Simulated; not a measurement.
# NbN: response to strain, part 2 of 2

NbN is deformed so: equal xx and yy strain of +1 %. What stress and forces result, by LAPW, PAW and all-electron datasets made for the crystal?

DFT LDA; a database cell (COD). «Crystal datasets» are all-electron PAW datasets made for this crystal. Earlier steps stand in the parts before.

## 5. Datasets made for this crystal

File input.yaml:

```yaml
crystal:
  lattice:
    - [0.0, 2.216445, 2.1945]
    - [2.216445, 0.0, 2.1945]
    - [2.216445, 2.216445, 0.0]
  atoms:
    - { symbol: Nb, position: [0.5, 0.5, 0.5] }
    - { symbol: "N", position: [0.0, 0.0, 0.0] }
kpoints:
  mp_grid: { grid: [13, 13, 13] }
scf:
  occupations: { method: fermi_dirac, width: 0.08 }
hamiltonian:
  xc: lda
  pseudopotentials: { kind: all_electron, datasets: crystal }
output:
  forces: true
  stress: true
  eigenvalues: true
  efg: { contact_densities: true }
```

Started as:

```bash
> dft run input.yaml --threads 1 --pin off --max-ram 3072MiB --backend cpu --events-out ev --progress --plain --runs-dir out
```

Output:

```text
hamiltonian.pseudopotentials.datasets: crystal makes datasets for this crystal and solves the spheres of its atoms anew in each pass: cutoff 360.0 eV, the density's 1440.0 eV; for an error of 0.50 meV an atom under PBE, 1.0 meV for the cell; an energy difference from a run of another recipe may be off by several times the error for the cell, under r2SCAN by more, where some 0.1 meV an atom stays at smaller errors; N in spheres of 0.995 Å, 5 of its electrons in bands; Nb in spheres of 1.196 Å, 13 of its electrons in bands
band count auto-derived: 15 (N_el = 18.0; filled up to band 9; 13 by the electrons, moments and atoms)
Nb: output.efg is read without spin–orbit coupling, which moves field gradients at and beside such atoms by some per cent and up to a factor of two; PAW files take it under magnetization.noncollinear and magnetization.spin_orbit
Engine: dft
Pseudopotentials: kind: all_electron
Pseudopotential: Nb, paw, valence charge 13, recommended cutoff 360 eV (normal), Koelling and Harmon's equation, gaussian nucleus
Pseudopotential: N, paw, valence charge 5, recommended cutoff 360 eV (normal), Koelling and Harmon's equation, gaussian nucleus
Functional definition: SPW92
  exchange = slater_x
  correlation = pw_c
Crystal: 2 atoms, lattice volume = 21.562 Å³
Basis set: ecut = 360 eV, 331 PW (Γ)
Bands: 15, of which v1, the nominal top of the filled ones, is band 9 counted from 1 (8 counted from 0)
Symmetry: 16 space group operations
Space group: I4/mmm (ITA 139), of the structure as read, at distance tolerance 2.8e-5 Å
k-points: 196 of 2197
Non-local potential: Nb, projectors of the file, l = 0: 2, l = 1: 2, l = 2: 1
Non-local potential: N, projectors of the file, l = 0: 1, l = 1: 2
PAW form: soft (Blöchl's): semilocal exchange-correlation on the pseudo side does not see the compensation charge
PAW one-centre angular grid: Nb, 590 points (default); XC on its mesh's 1843 points in the sphere
PAW one-centre angular grid: N, 110 points (default); XC on its mesh's 1955 points in the sphere
Initial density: superposition of atomic densities (neutral atoms: chi_scale 0, normalization atom)
Initial wavefunctions: pseudopotential atomic-orbital guess
Functional: x = slater, c = lda
iter 1 solved again at ethr=7.42e-2 eV; its pass at ethr=1.00e-1 eV (dr2=1.34e1 eV) is discarded
SCF iter   1: F=—  HF=-105321.887332 eV  |F-HF|=—  |Δ(HF+E_count)|=         —  Δρ=2.16e-1  dr2=1.28e1  ethr=7.42e-2  ⟨swp⟩=2.0  Hψ=15855  notcnv=0
preconditioner: auto → none  [metal: Δε(μ)=0.008 eV  Ē_g=22.236 eV  σ=0.080 eV  W_gap=0.03  n_scr=8 (ndim 8)  ℏωp=32.0 eV  f_vac=0.000  D(μ)=0.88/eV (n_scr^D=8)  sad-step TF]
iter 2 solved again at ethr=5.57e-3 eV; its pass at ethr=7.10e-2 eV (dr2=1.00e0 eV) is discarded
SCF iter   2: F=—  HF=-105318.941923 eV  |F-HF|=—  |Δ(HF+E_count)|=    2.95e0  Δρ=6.23e-2  dr2=9.79e-1  ethr=5.57e-3  ⟨swp⟩=2.1  Hψ=11803  notcnv=0  defer=9
SCF iter   3: F=—  HF=-105318.659121 eV  |F-HF|=—  |Δ(HF+E_count)|=   2.83e-1  Δρ=4.28e-2  dr2=2.44e-1  ethr=5.44e-3  ⟨swp⟩=3.1  Hψ=7280  notcnv=0  defer=1
SCF iter   4: F=—  HF=-105318.642607 eV  |F-HF|=—  |Δ(HF+E_count)|=   1.65e-2  Δρ=1.68e-2  dr2=3.19e-2  ethr=1.36e-3  ⟨swp⟩=2.2  Hψ=5908  notcnv=0  defer=9
SCF iter   5: F=—  HF=-105318.635235 eV  |F-HF|=—  |Δ(HF+E_count)|=   7.37e-3  Δρ=3.25e-3  dr2=2.12e-3  ethr=1.77e-4  ⟨swp⟩=3.1  Hψ=8272  notcnv=0  defer=3
SCF iter   6: F=—  HF=-105318.635088 eV  |F-HF|=—  |Δ(HF+E_count)|=   1.47e-4  Δρ=9.00e-4  dr2=8.13e-5  ethr=1.18e-5  ⟨swp⟩=3.0  Hψ=7289  notcnv=0  defer=3
SCF iter   7: F=—  HF=-105318.635071 eV  |F-HF|=—  |Δ(HF+E_count)|=   1.69e-5  Δρ=2.38e-4  dr2=7.28e-6  ethr=4.52e-7  ⟨swp⟩=3.0  Hψ=5073  notcnv=0
SCF iter   8: F=-105318.635070 eV  HF=-105318.635070 eV  |F-HF|=6.00e-9  |Δ(HF+E_count)|=   1.27e-6  Δρ=1.66e-5  dr2=1.72e-8  ethr=4.04e-8  ⟨swp⟩=3.0  Hψ=5280  notcnv=0
SCF 1 converged in 8 iterations: F = -105318.635072 eV  dr2 = 1.72e-8
  Residual-converged pass: ⟨swp⟩=4.0  Hψ=6988  notcnv=0  max |occ|·‖R‖ = 5.3e-6 eV (tolerance 5.3e-6 eV)  dr2=1.71e-8  dr2_onsite=2.75e-8  max |Δocc| = 5.7e-9
SCF converged after 8 iterations
Free energy (F): -105318.635072 eV
Harris-Foulkes:  -105318.635072 eV  (|F-HF|=6.00e-9)
Internal energy: -105318.616837 eV  (E = F + TS)
E sigma→0 (E₀):  -105318.625955 eV
Entropy (-TS):   -0.018235 eV (-9.117 meV/atom)
Past the cutoff: the bands carry plane waves up to 1.75 times it, of which those up to 1.5 times it add -0.000126 eV an atom, each by itself; the spheres take 0.000131 eV an atom off the energy for waves past 1.75 times it
By the cutoff:   a pressure is off by up to 0.006 GPa (1.2 times the spheres' own share and the shells' term, over an atom's volume, and 0.004 GPa: a bound that held against runs at twice the plane waves)
Past the cutoffs: a stress includes 0.0014 GPa for waves and charges beyond them, in addition to the slope of what the spheres take
In the spheres:  the bands' charges fall short by 2.2e-6 e at most (sound up to 1e-3)
Fermi energy:    21.767990 eV
--- Per-component energies (eV) ---
  The terms above E_closure are by the made datasets' own strengths, without shells solved beside the bands.
--- Forces (eV/Å), atoms counted from 1 ---
  atom   1  Nb     0.00000000    -0.00000000     0.00000000
  atom   2  N     -0.00000000    -0.00000000     0.00000000
  max |Σ_I F_I| component: 2.45e-29 eV/Å
--- Stress (GPa, compression-positive) ---
      -15.455449       0.000000       0.000000
        0.000000     -15.455449       0.000000
        0.000000       0.000000      -9.897177
  P = ⅓ Tr σ = -13.6027 GPa (-136.027 kbar)
--- PAW observables at the nuclei: V_zz in 10²¹ V/m², potentials from the cell's mean, atoms counted from 1 ---
  atom   1  Nb V_zz =    -1.867852   η = 0.0000   by run symmetry: allowed
            electrostatic potential = -6141.230244 V   contact ρ = 538613.276092 e/Å³
  atom   2  N  V_zz =    -0.346101   η = 0.0000   by run symmetry: allowed
            electrostatic potential = -523.545635 V   contact ρ = 1391.007994 e/Å³
--- Band table (eV; the first three rows and the last of 196) ---
  k-point 0: bands = ["-34.4640", "-10.1930", "-10.1919", "-10.1919", "4.4600", "18.4667", "18.4667", "18.5114", "19.7435", "19.7435", "19.8527", "21.5223", "21.6297", "24.9483"]
  k-point 1: bands = ["-34.4568", "-10.2549", "-10.1975", "-10.1974", "4.5876", "17.8146", "17.9485", "17.9850", "19.9605", "20.0067", "20.1414", "22.1057", "22.2204", "25.2905"]
  k-point 2: bands = ["-34.4366", "-10.4248", "-10.2131", "-10.2105", "4.9461", "16.6137", "17.0458", "17.0762", "20.4242", "20.4603", "20.6052", "23.3639", "23.4940", "26.1261"]
  k-point 195: bands = ["-34.2909", "-11.0181", "-10.5540", "-10.5185", "5.2489", "16.1141", "16.4969", "17.5411", "18.0738", "23.6585", "24.4343", "24.4456", "25.8338", "31.1362"]
```

Wall time 11 s (1 thread of Arm Neoverse V2, shared host); peak memory 0.54 GiB.

This run gives: pressure -13.60 GPa; no gap; Vzz Nb1 -1.87 (η = 0.00), N2 -0.35 (η = 0.00) (10²¹ V/m²).

## 6. Stress and forces compared

Stress (GPa, compression positive):

| method | xx | yy | zz | yz | xz | xy |
| --- | --- | --- | --- | --- | --- | --- |
| LAPW | -15.45 | -15.45 | -9.90 | 0.00 | 0.00 | 0.00 |
| PAW | -15.43 | -15.43 | -9.87 | 0.00 | 0.00 | 0.00 |
| crystal datasets | -15.46 | -15.46 | -9.90 | 0.00 | 0.00 | 0.00 |

| method | pressure (GPa) | Vzz Nb1 (10²¹ V/m²) | Vzz N2 (10²¹ V/m²) | SCF cycles, all passes |
| --- | --- | --- | --- | --- |
| LAPW | -13.60 | – | – | 9 |
| PAW | -13.58 | -1.80 | -0.35 | 6 |
| crystal datasets | -13.60 | -1.87 | -0.35 | 8 |

## 7. What came out

What follows sums up all 2 parts.

| quantity | value |
| --- | --- |
| pressure | LAPW -13.60, PAW -13.58, crystal datasets -13.60 GPa |
| largest shear or deviatoric stress (LAPW) | 3.71 GPa |

**Reading.** The largest part of the stress beyond the pressure is 3.71 GPa in size, in the zz component; the atoms are carried along and not relaxed. No run of the undeformed cell stands beside it, so the pressure holds what the given cell had before the change. PAW: stress within 0.03 GPa of LAPW. Crystal datasets: stress within 0.01 GPa of LAPW.
